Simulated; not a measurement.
**CuRu: what a guessed cell relaxes into**

The task: take a trial cell of CuRu to zero force and stress.

Program: an electronic-structure code. Level of theory: DFT PBE, scalar-relativistic, plane waves, PAW. These are calculated values, not measurements.

**1. The structure to begin with**

It takes space group Pm-3m (No. 221, cubic). Conventional cell: a = 3.017 Å, b = 3.017 Å, c = 3.017 Å, α = 90.00°, β = 90.00°, γ = 90.00°. Cu (site symmetry m-3m) is surrounded by 8 Ru at 2.61 Å. Ru (site symmetry m-3m) is surrounded by 8 Cu at 2.61 Å.

Coordinates:

```
Cu Ru
1.0
     3.01708    0.00000    0.00000
     0.00000    3.01708    0.00000
     0.00000    0.00000    3.01708
Cu Ru
1 1
Cartesian
  1.5085 1.5085 1.5085
  0.0000 0.0000 0.0000
```

The cell is invented: species swapped into a database cell of TmPd (Pm-3m, No. 221), with Cu on the Tm sites and Ru on the Pd sites. The dimensions are guesses.

**2. A first look at the guess**

input.yaml reads:

```yaml
crystal:
  lattice:
    - [3.01707933, 0.0, 0.0]
    - [0.0, 3.01707933, 0.0]
    - [0.0, 0.0, 3.01707933]
  atoms:
    - { symbol: Cu, position: [0.5, 0.5, 0.5] }
    - { symbol: Ru, position: [0.0, 0.0, 0.0] }
basis:
  ecutwfc: 420
kpoints:
  mp_grid: { grid: [6, 6, 6] }
hamiltonian:
  xc: pbe
scf:
  occupations: { method: gaussian, width: 0.1 }
  lower_state_search: "off"
output:
  forces: true
  stress: true
  eigenvalues: true
```

Command:

```sh
$ dft run input.yaml --threads 1 --pin off --max-ram 2560MiB --backend cpu --events-out ev --progress --plain --runs-dir out
```

The log of the run, cut to the lines that bear on the results:

```text
[...]
SCF converged after 6 iterations
Free energy (F): -12502.894435 eV
[...]
E sigma→0 (E₀):  -12502.882206 eV
Entropy (-TS):   -0.024457 eV (-12.229 meV/atom)
Fermi energy:    18.330363 eV
[...]
--- Forces (eV/Å), atoms counted from 1 ---
  atom   1  Cu     0.00000000    -0.00000000     0.00000000
  atom   2  Ru    -0.00000000     0.00000000     0.00000000
[...]
--- Stress (GPa, compression-positive) ---
      -10.730311       0.000000       0.000000
        0.000000     -10.730311       0.000000
        0.000000       0.000000     -10.730311
  P = ⅓ Tr σ = -10.7303 GPa (-107.303 kbar)
--- Band table (eV; the first three rows and the last of 20) ---
  k-point 0: bands = ["-94.4268", "-54.1158", "-51.7809", "-51.7809", "-51.7809", "-24.0153", "-24.0153", "-24.0153", "10.2327", "13.5173", "13.5173", "15.3481", "15.3481", "15.3481", "17.0030", "17.0030", "18.8631", "18.8631", "18.8631", "26.6383", "26.6383", "26.6383"]
[...]
```

Run time: 0.64 s. Hardware: 1 thread of Intel Xeon 6975P-C (Granite Rapids), shared host; peak memory 0.33 GiB.

From the probe: pressure -10.7 GPa, largest force 0.00 eV/Å, gap on this mesh none (metal). A cheap, loose relaxation comes first.

**3. Coarse relaxation**

input.yaml: that of step 2 with these lines changed.

```diff
@@ -21 +21,6 @@
   eigenvalues: true
+relax:
+  adjacent_minimum: "off"
+  f_tol: 0.04
+  max_steps: 70
+  cell: { stress_tol: 0.4 }
```

Command:

```sh
$ dft run input.yaml --threads 1 --pin off --max-ram 2560MiB --backend cpu --events-out ev --progress --plain --runs-dir out
```

The log of the run:

```text
Warning: RAYON_NUM_THREADS=1 ignored (pool sized by the plan → 1); use --threads N
Engine: dft, x86_64-unknown-linux-gnu
Pseudopotentials: kind: paw
Pseudopotential: Cu, paw, valence charge 19, recommended cutoff 420 eV (normal), Cu.paw
Pseudopotential: Ru, paw, valence charge 16, recommended cutoff 420 eV (normal), Ru.paw
Functional definition: PBE
  parameter kappa = 0.804
  parameter beta = 0.06672455060314922
  exchange = pbe_x(kappa = kappa, mu = beta*pi^2/3)
  correlation = pbe_c(beta = beta)
Crystal: 2 atoms, lattice volume = 27.464 Å³
Basis set: ecut = 420 eV, 515 PW (Γ), exchange–correlation on 48×48×48 points (8 copies of the dense FFT grid, shifted against one another)
Bands: 22, of which v1, the nominal top of the filled ones, is band 18 counted from 1 (17 counted from 0)
Symmetry: 48 space group operations
Space group: Pm-3m (ITA 221), of the structure as read, at distance tolerance 3.0e-5 Å
k-points: 20 of 216
Non-local potential: Cu, projectors of the file, l = 0: 3, l = 1: 2, l = 2: 3, l = 3: 1
Non-local potential: Ru, projectors of the file, l = 0: 3, l = 1: 2, l = 2: 2, l = 3: 1
PAW form: soft (Blöchl's): semilocal exchange-correlation on the pseudo side does not see the compensation charge
PAW one-centre angular grid: Cu, 590 points (default); XC on 64 Gauss nodes
PAW one-centre angular grid: Ru, 590 points (default); XC on 64 Gauss nodes
Initial density: superposition of atomic densities (neutral atoms: chi_scale 0, normalization atom), corrected by the library's trained network
Initial wavefunctions: pseudopotential atomic-orbital guess
Functional: x = pbe(κ = 0.804, μ = 0.2195149727645171), c = pbe(β = 0.06672455060314922)
SCF iter   1: F=—  HF=-12502.894093 eV  |F-HF|=—  |Δ(HF+E_count)|=         —  Δρ=5.37e-3  dr2=6.57e-3  ethr=1.77e-3  ⟨swp⟩=5.0  Hψ=1685  notcnv=0
preconditioner: auto → none  [metal: Δε(μ)=0.055 eV  Ē_g=8.136 eV  σ=0.100 eV  W_gap=0.30  n_scr=6 (ndim 8)  ℏωp=30.9 eV  f_vac=0.000  D(μ)=4.89/eV (n_scr^D=80)  sad-step TF]
SCF iter   2: F=—  HF=-12502.894751 eV  |F-HF|=—  |Δ(HF+E_count)|=   6.58e-4  Δρ=3.94e-3  dr2=4.37e-3  ethr=1.88e-5  ⟨swp⟩=2.2  Hψ=861  notcnv=0
SCF iter   3: F=—  HF=-12502.894419 eV  |F-HF|=—  |Δ(HF+E_count)|=   3.32e-4  Δρ=4.70e-4  dr2=2.75e-5  ethr=1.25e-5  ⟨swp⟩=1.1  Hψ=439  notcnv=0
SCF iter   4: F=—  HF=-12502.894435 eV  |F-HF|=—  |Δ(HF+E_count)|=   1.59e-5  Δρ=1.79e-4  dr2=4.08e-6  ethr=7.84e-8  ⟨swp⟩=2.0  Hψ=763  notcnv=0  defer=1
SCF iter   5: F=—  HF=-12502.894435 eV  |F-HF|=—  |Δ(HF+E_count)|=   8.18e-7  Δρ=1.24e-4  dr2=2.40e-6  ethr=1.17e-8  ⟨swp⟩=2.0  Hψ=782  notcnv=0
SCF iter   6: F=-12502.894435 eV  HF=-12502.894435 eV  |F-HF|=1.75e-9  |Δ(HF+E_count)|=   7.50e-7  Δρ=4.90e-6  dr2=2.94e-9  ethr=2.86e-10  ⟨swp⟩=3.9  Hψ=1856  notcnv=0
SCF 1 converged in 6 iterations: F = -12502.894435 eV  dr2 = 2.94e-9
relax step   1: F+E_penalty+E_count = -12502.89443459 eV  Δ(F+E_penalty+E_count) = +0.000e0 eV  max|allowed force component| = 7.152e-29 eV/Å  Δτ_max = 0.0000 Å  P = -10.730 GPa  Ω = 27.464 Å³  (6 SCF iters, dr2 threshold 1.00e-7 eV, accepted)
Crystal: 2 atoms, lattice volume = 25.563 Å³
Basis set: ecut = 420 eV, 485 PW (Γ), exchange–correlation on 48×48×48 points (8 copies of the dense FFT grid, shifted against one another)
Initial density: handed on by an earlier stage of this run
Initial wavefunctions: those handed on with the density
iter 1 solved again at ethr=2.85e-4 eV; its pass at ethr=3.10e-3 eV (dr2=9.98e-2 eV) is discarded
SCF iter   1: F=—  HF=-12502.962639 eV  |F-HF|=—  |Δ(HF+E_count)|=         —  Δρ=2.38e-2  dr2=1.00e-1  ethr=2.85e-4  ⟨swp⟩=1.0  Hψ=2205  notcnv=0
preconditioner: auto → none  [metal: Δε(μ)=0.054 eV  Ē_g=8.615 eV  σ=0.100 eV  W_gap=0.28  n_scr=6 (ndim 8)  ℏωp=32.0 eV  f_vac=0.000  D(μ)=4.41/eV (n_scr^D=80)]
SCF iter   2: F=—  HF=-12502.947718 eV  |F-HF|=—  |Δ(HF+E_count)|=   1.49e-2  Δρ=2.85e-3  dr2=1.91e-3  ethr=2.85e-4  ⟨swp⟩=2.1  Hψ=691  notcnv=0
SCF iter   3: F=—  HF=-12502.946863 eV  |F-HF|=—  |Δ(HF+E_count)|=   8.55e-4  Δρ=1.68e-3  dr2=5.88e-4  ethr=5.47e-6  ⟨swp⟩=2.0  Hψ=770  notcnv=0
SCF iter   4: F=—  HF=-12502.946785 eV  |F-HF|=—  |Δ(HF+E_count)|=   7.75e-5  Δρ=2.43e-4  dr2=3.30e-6  ethr=1.68e-6  ⟨swp⟩=2.1  Hψ=558  notcnv=0
SCF iter   5: F=—  HF=-12502.946780 eV  |F-HF|=—  |Δ(HF+E_count)|=   5.35e-6  Δρ=6.51e-5  dr2=9.49e-7  ethr=9.43e-9  ⟨swp⟩=2.0  Hψ=785  notcnv=0
SCF iter   6: F=-12502.946780 eV  HF=-12502.946780 eV  |F-HF|=1.03e-8  |Δ(HF+E_count)|=   1.33e-7  Δρ=1.17e-5  dr2=1.94e-8  ethr=5.71e-10  ⟨swp⟩=2.8  Hψ=1640  notcnv=0
SCF 2 converged in 6 iterations: F = -12502.946780 eV  dr2 = 1.94e-8
relax step   2: F+E_penalty+E_count = -12502.94677991 eV  Δ(F+E_penalty+E_count) = -5.235e-2 eV  max|allowed force component| = 6.179e-30 eV/Å  Δτ_max = 0.0000 Å  P = +3.088 GPa  Ω = 25.563 Å³  energy of the carried Pulay correction = +9.552e-4 eV  (6 SCF iters, dr2 threshold 2.00e-7 eV, accepted)
Crystal: 2 atoms, lattice volume = 25.964 Å³
iter 1 solved again at ethr=1.43e-5 eV; its pass at ethr=3.10e-3 eV (dr2=5.02e-3 eV) is discarded
SCF iter   1: F=—  HF=-12502.950717 eV  |F-HF|=—  |Δ(HF+E_count)|=         —  Δρ=5.23e-3  dr2=4.99e-3  ethr=1.43e-5  ⟨swp⟩=1.0  Hψ=2187  notcnv=0
preconditioner: auto → none  [metal: Δε(μ)=0.055 eV  Ē_g=8.628 eV  σ=0.100 eV  W_gap=0.30  n_scr=6 (ndim 8)  ℏωp=31.8 eV  f_vac=0.000  D(μ)=4.66/eV (n_scr^D=80)]
SCF iter   2: F=—  HF=-12502.949972 eV  |F-HF|=—  |Δ(HF+E_count)|=   7.45e-4  Δρ=5.68e-4  dr2=6.16e-5  ethr=1.43e-5  ⟨swp⟩=2.2  Hψ=570  notcnv=0
SCF iter   3: F=—  HF=-12502.949924 eV  |F-HF|=—  |Δ(HF+E_count)|=   4.79e-5  Δρ=3.62e-4  dr2=2.78e-5  ethr=1.76e-7  ⟨swp⟩=2.0  Hψ=765  notcnv=0
SCF iter   4: F=—  HF=-12502.949921 eV  |F-HF|=—  |Δ(HF+E_count)|=   3.37e-6  Δρ=6.62e-5  dr2=3.04e-7  ethr=7.94e-8  ⟨swp⟩=2.2  Hψ=556  notcnv=0
iter 5 did not close the SCF: its close was put off for the readings that it lacked (scf_convergence_deferred on its scf_iter line)
SCF iter   5: F=-12502.949921 eV  HF=-12502.949921 eV  |F-HF|=1.95e-8  |Δ(HF+E_count)|=   5.28e-7  Δρ=1.01e-5  dr2=2.32e-8  ethr=8.67e-10  ⟨swp⟩=2.0  Hψ=779  notcnv=0
SCF iter   6: F=-12502.949921 eV  HF=-12502.949921 eV  |F-HF|=7.06e-10  |Δ(HF+E_count)|=   4.31e-9  Δρ=1.54e-6  dr2=5.81e-10  ethr=6.63e-11  ⟨swp⟩=2.0  Hψ=1336  notcnv=0
SCF 3 converged in 6 iterations: F = -12502.949921 eV  dr2 = 5.81e-10
relax step   3: F+E_penalty+E_count = -12502.94992104 eV  Δ(F+E_penalty+E_count) = -3.141e-3 eV  max|allowed force component| = 1.052e-29 eV/Å  Δτ_max = 0.0000 Å  P = -0.362 GPa  Ω = 25.964 Å³  energy of the carried Pulay correction = +7.477e-4 eV  (6 SCF iters, dr2 threshold 2.00e-7 eV, accepted)
Basis set: ecut = 420 eV, 485 PW (Γ), exchange–correlation on 40×40×40 points (8 copies of the dense FFT grid, shifted against one another)
Initial wavefunctions: pseudopotential atomic-orbital guess (no wavefunctions were taken with the density)
iter 1 solved again at ethr=8.54e-9 eV; its pass at ethr=3.10e-3 eV (dr2=2.99e-6 eV) is discarded
SCF iter   1: F=—  HF=-12502.948931 eV  |F-HF|=—  |Δ(HF+E_count)|=         —  Δρ=1.79e-4  dr2=1.36e-6  ethr=8.54e-9  ⟨swp⟩=3.0  Hψ=3049  notcnv=0
preconditioner: auto → none  [metal: Δε(μ)=0.061 eV  Ē_g=8.610 eV  σ=0.100 eV  W_gap=0.33  n_scr=6 (ndim 8)  ℏωp=31.8 eV  f_vac=0.000  D(μ)=4.65/eV (n_scr^D=80)]
SCF iter   2: F=—  HF=-12502.948923 eV  |F-HF|=—  |Δ(HF+E_count)|=   8.70e-6  Δρ=1.01e-4  dr2=8.18e-7  ethr=3.89e-9  ⟨swp⟩=2.0  Hψ=752  notcnv=0
SCF iter   3: F=—  HF=-12502.948923 eV  |F-HF|=—  |Δ(HF+E_count)|=   3.32e-7  Δρ=3.20e-5  dr2=1.05e-7  ethr=2.34e-9  ⟨swp⟩=2.1  Hψ=588  notcnv=0
iter 4 did not close the SCF: its close was put off for the readings that it lacked (scf_convergence_deferred on its scf_iter line)
SCF iter   4: F=-12502.948923 eV  HF=-12502.948923 eV  |F-HF|=1.19e-9  |Δ(HF+E_count)|=   1.81e-8  Δρ=3.94e-6  dr2=9.99e-10  ethr=3.01e-10  ⟨swp⟩=2.1  Hψ=746  notcnv=0
iter 5 did not close the SCF: its close was put off for the readings that it lacked (scf_convergence_deferred on its scf_iter line)
SCF iter   5: F=-12502.948923 eV  HF=-12502.948923 eV  |F-HF|=1.27e-11  |Δ(HF+E_count)|=   1.35e-9  Δρ=4.79e-7  dr2=2.09e-11  ethr=2.85e-12  ⟨swp⟩=2.0  Hψ=737  notcnv=0
SCF iter   6: F=-12502.948923 eV  HF=-12502.948923 eV  |F-HF|=1.82e-12  |Δ(HF+E_count)|=  1.82e-12  Δρ=9.23e-8  dr2=1.12e-12  ethr=1.00e-12  ⟨swp⟩=2.1  Hψ=1249  notcnv=0
SCF 4 converged in 6 iterations: F = -12502.948923 eV  dr2 = 1.12e-12
relax step   4: F+E_penalty+E_count = -12502.94892301 eV  Δ(F+E_penalty+E_count) = +9.980e-4 eV  max|allowed force component| = 1.841e-29 eV/Å  Δτ_max = 0.0000 Å  P = -0.317 GPa  Ω = 25.964 Å³  stress off target by 3.17e-1 GPa  SCF on the basis re-selected at this cell (its energy is not comparable with the rows above)  (6 SCF iters)
basis re-selected at this cell: Δ(F+E_penalty+E_count) = +9.980e-4 eV, ΔP = +0.045 GPa vs the last step (what re-selecting the basis moved, of the pressure what is left beyond the Pulay correction that the steps carried, after the strain that the cell walked since its last selection, with what the two solves' SCF thresholds leave and, on support functions, any second-order correction that the steps lacked; it is no measure of the basis error at this ecutwfc). The dense FFT grid was sized anew with the basis: this SCF ran on 20×20×20 points, the steps before it on 24×24×24, so part of this shift can come from that change (see relax.cell in the input reference). This SCF's stress stands 3.17e-1 GPa from its target on what of the cell is left free (relax.cell.stress_tol is 4.00e-1 GPa) and its largest allowed force component is 1.84e-29 eV/Å (relax.f_tol is 4.00e-2 eV/Å): within both
SCF converged after 6 iterations
Free energy (F): -12502.948923 eV
Harris-Foulkes:  -12502.948923 eV  (|F-HF|=1.82e-12)
Internal energy: -12502.925684 eV  (E = F + TS)
E sigma→0 (E₀):  -12502.937303 eV
Entropy (-TS):   -0.023239 eV (-11.620 meV/atom)
Fermi energy:    19.704709 eV
--- Per-component energies (eV) ---
  E_band       = -414.977677
  E_kinetic    = 812.937194
  E_local      = -5470.059759  (includes V_loc(G=0)·N_el)
  E_nonlocal   = 728.934502
  E_hartree    = 2266.006187
  E_xc         = -279.907205
  E_vxc        = -354.508993  (∫ρ·V_xc dr)
  E_paw        = -5118.816145  (= ΣΔE_a)
  E_vpaw       = -664.293199  (= ΣTr[D̂ρ^β])
  E_aug_tail   = 0.000166  (compensation charges beyond the density's cutoff)
  E_ewald      = -5442.020622
  E_smearing   = -0.023239  (= −TS)
  E_closure    = -0.000000  (closes the sum)
  Σ components = -12502.948923   (vs F -12502.948923, Δ=0.00e0)
--- Forces (eV/Å), atoms counted from 1 ---
  atom   1  Cu    -0.00000000     0.00000000     0.00000000
  atom   2  Ru     0.00000000     0.00000000     0.00000000
  max |Σ_I F_I| component: 3.89e-29 eV/Å
--- Stress (GPa, compression-positive) ---
       -0.317061       0.000000      -0.000000
        0.000000      -0.317061      -0.000000
       -0.000000      -0.000000      -0.317061
  P = ⅓ Tr σ = -0.3171 GPa (-3.171 kbar)
--- Band table (eV; the first three rows and the last of 20) ---
  k-point 0: bands = ["-93.2323", "-52.8145", "-50.5859", "-50.5859", "-50.5859", "-22.7056", "-22.7056", "-22.7056", "11.2078", "14.4822", "14.4822", "16.5060", "16.5060", "16.5060", "18.2807", "18.2807", "20.2937", "20.2937", "20.2937", "28.2464", "28.2464", "28.2464"]
  k-point 1: bands = ["-93.2322", "-52.8110", "-50.5873", "-50.5857", "-50.5857", "-22.7612", "-22.7013", "-22.7013", "11.7656", "14.7219", "14.7645", "16.5065", "16.5065", "16.6072", "18.0324", "18.3946", "19.6498", "19.6498", "20.1757", "26.0315", "29.4820", "29.4820"]
  k-point 2: bands = ["-93.2319", "-52.8038", "-50.5902", "-50.5853", "-50.5853", "-22.8713", "-22.6929", "-22.6929", "13.2394", "15.2492", "15.3831", "16.5543", "16.5543", "16.8332", "17.3485", "18.4773", "18.5824", "18.5824", "19.9158", "23.0916", "32.3096", "32.3096"]
  k-point 19: bands = ["-93.2308", "-52.7638", "-50.5935", "-50.5935", "-50.5935", "-22.8766", "-22.8766", "-22.8766", "15.5888", "15.5888", "15.5888", "16.0517", "16.0517", "16.0517", "17.3760", "17.3760", "20.9217", "20.9217", "25.1392", "27.5621", "27.5621", "27.5621"]
--- Relaxed structure (3 steps of the walk, 3 accepted, 1 SCFs on fresh bases) ---
  F+E_penalty+E_count = -12502.94892301 eV   max|allowed force component| = 1.841e-29 eV/Å   (the final SCF, on the basis selected at the relaxed cell)
  cell:  # Å, volume = 25.9642 Å³
    - [2.9611369748639196, 7.7037197775489426e-34, 3.209883240645393e-34]
    - [1.0271626370065257e-33, 2.9611369748639196, 0.0]
    - [2.5679065925163143e-34, 0.0, 2.9611369748639196]
  atoms:
    - { symbol: Cu, position: [0.5, 0.5, 0.5] }
    - { symbol: Ru, position: [4.787568705692444e-35, -7.979281176159112e-36, -1.2095189922784952e-48] }
```

Wall time 2.4 s (1 thread of Intel Xeon 6975P-C (Granite Rapids), shared host); peak memory 0.34 GiB.

The steps of the relaxation:

| step | E - E(step 1) (eV/cell) | largest force component (eV/Å) | pressure (GPa) | volume (Å³) |
| --- | --- | --- | --- | --- |
| 1 | 0.0000 | 0.0000 | -10.73 | 27.46 |
| 2 | -0.0523 | 0.0000 | 3.09 | 25.56 |
| 3 | -0.0555 | 0.0000 | -0.36 | 25.96 |
| 4 | -0.0545 | 0.0000 | -0.32 | 25.96 |

Step 1 is the start. Step 4 repeats the geometry before it on a plane-wave basis chosen anew for that cell, so its energy need not be comparable with the rows above.

|  | before | after | change |
| --- | --- | --- | --- |
| a (Å) | 3.017 | 2.961 | -1.9 % |
| b (Å) | 3.017 | 2.961 | -1.9 % |
| c (Å) | 3.017 | 2.961 | -1.9 % |
| volume (Å³/atom) | 13.73 | 12.98 | -5.5 % |
| shortest distance (Å) | 2.613 | 2.564 | -1.9 % |
| space group (0.01 Å) | Pm-3m | Pm-3m | same |

The run keeps the 48 symmetry operations of the start, so it could not have lowered the symmetry.

**4. Spin check on a coarse mesh**

input.yaml reads:

```yaml
crystal:
  lattice:
    - [2.9611369749, 0.0, 0.0]
    - [0.0, 2.9611369749, 0.0]
    - [0.0, 0.0, 2.9611369749]
  atoms:
    - { symbol: Cu, position: [0.5, 0.5, 0.5] }
    - { symbol: Ru, position: [0.0, 0.0, 0.0], spin: 1.0 }
basis:
  ecutwfc: 420
kpoints:
  mp_grid: { grid: [6, 6, 6] }
hamiltonian:
  xc: pbe
scf:
  occupations: { method: gaussian, width: 0.1 }
  lower_state_search: "off"
output:
  forces: true
  stress: true
  eigenvalues: true
  populations: true
magnetization:
  spin_polarized: true
```

Command:

```sh
$ dft run input.yaml --threads 1 --pin off --max-ram 2560MiB --backend cpu --events-out ev --progress --plain --runs-dir out
```

The log of the run, cut to the lines that bear on the results:

```text
[...]
SCF converged after 17 iterations
Magnetization: 0.5180 μB (17.7590 up, 17.2410 down)
Absolute magnetization: 0.5551 μB (∫|ρ↑−ρ↓|, with the PAW one-centre terms)
Spin contamination: 0.0014 ħ² per cell (⟨S²⟩ above its minimum at these occupations)
Per-site moments (μB) at R_I (Å): [(0.06878729057106116, 1.0578231857938816), (0.4259116048271096, 1.0578231857938816)]
Free energy (F): -12502.954868 eV
[...]
E sigma→0 (E₀):  -12502.949480 eV
Entropy (-TS):   -0.010775 eV (-5.387 meV/atom)
Fermi energy:    19.689423 eV
[...]
--- Forces (eV/Å), atoms counted from 1 ---
  atom   1  Cu     0.00000000    -0.00000000     0.00000000
  atom   2  Ru    -0.00000000     0.00000000     0.00000000
[...]
--- Stress (GPa, compression-positive) ---
       -0.037104       0.000000       0.000000
       -0.000000      -0.037104      -0.000000
        0.000000      -0.000000      -0.037104
  P = ⅓ Tr σ = -0.0371 GPa (-0.371 kbar)
--- Band table (eV; the first three rows and the last of 40) ---
  k-point 0 ↑: bands = ["-93.2766", "-52.9732", "-50.6287", "-50.6287", "-50.6287", "-22.8744", "-22.8744", "-22.8744", "11.1939", "14.4187", "14.4187", "16.4442", "16.4442", "16.4442", "18.1954", "18.1954", "20.1400", "20.1400", "20.1400", "28.2316", "28.2316", "28.2316"]
[...]
--- Löwdin populations: 2 sites ---
  site symbol       q [e]    m [muB]
     0     Cu     18.5072     0.0565
     1     Ru     16.2569     0.4723
  spilling = 0.006741 (of n_electrons = 35.000000)
```

Run time: 1.6 s. Hardware: 1 thread of Intel Xeon 6975P-C (Granite Rapids), shared host; peak memory 0.33 GiB.

Site by site:

```csv
atom,moment in the atom's sphere (μB),Löwdin electrons
Cu1,0.07,18.51
Ru2,0.43,16.26
```

The Löwdin counts miss 0.24 of the 35 electrons, which the atomic orbitals do not span, so they are no charges.

The same cell is solved with trial moments on Ru. The largest site moment that stays is 0.43 μB and the cell's total 0.52 μB. The workflow keeps spin only above 0.25 μB on a site, so spin is kept from here on.

(Part 1 of 2 ends here.)
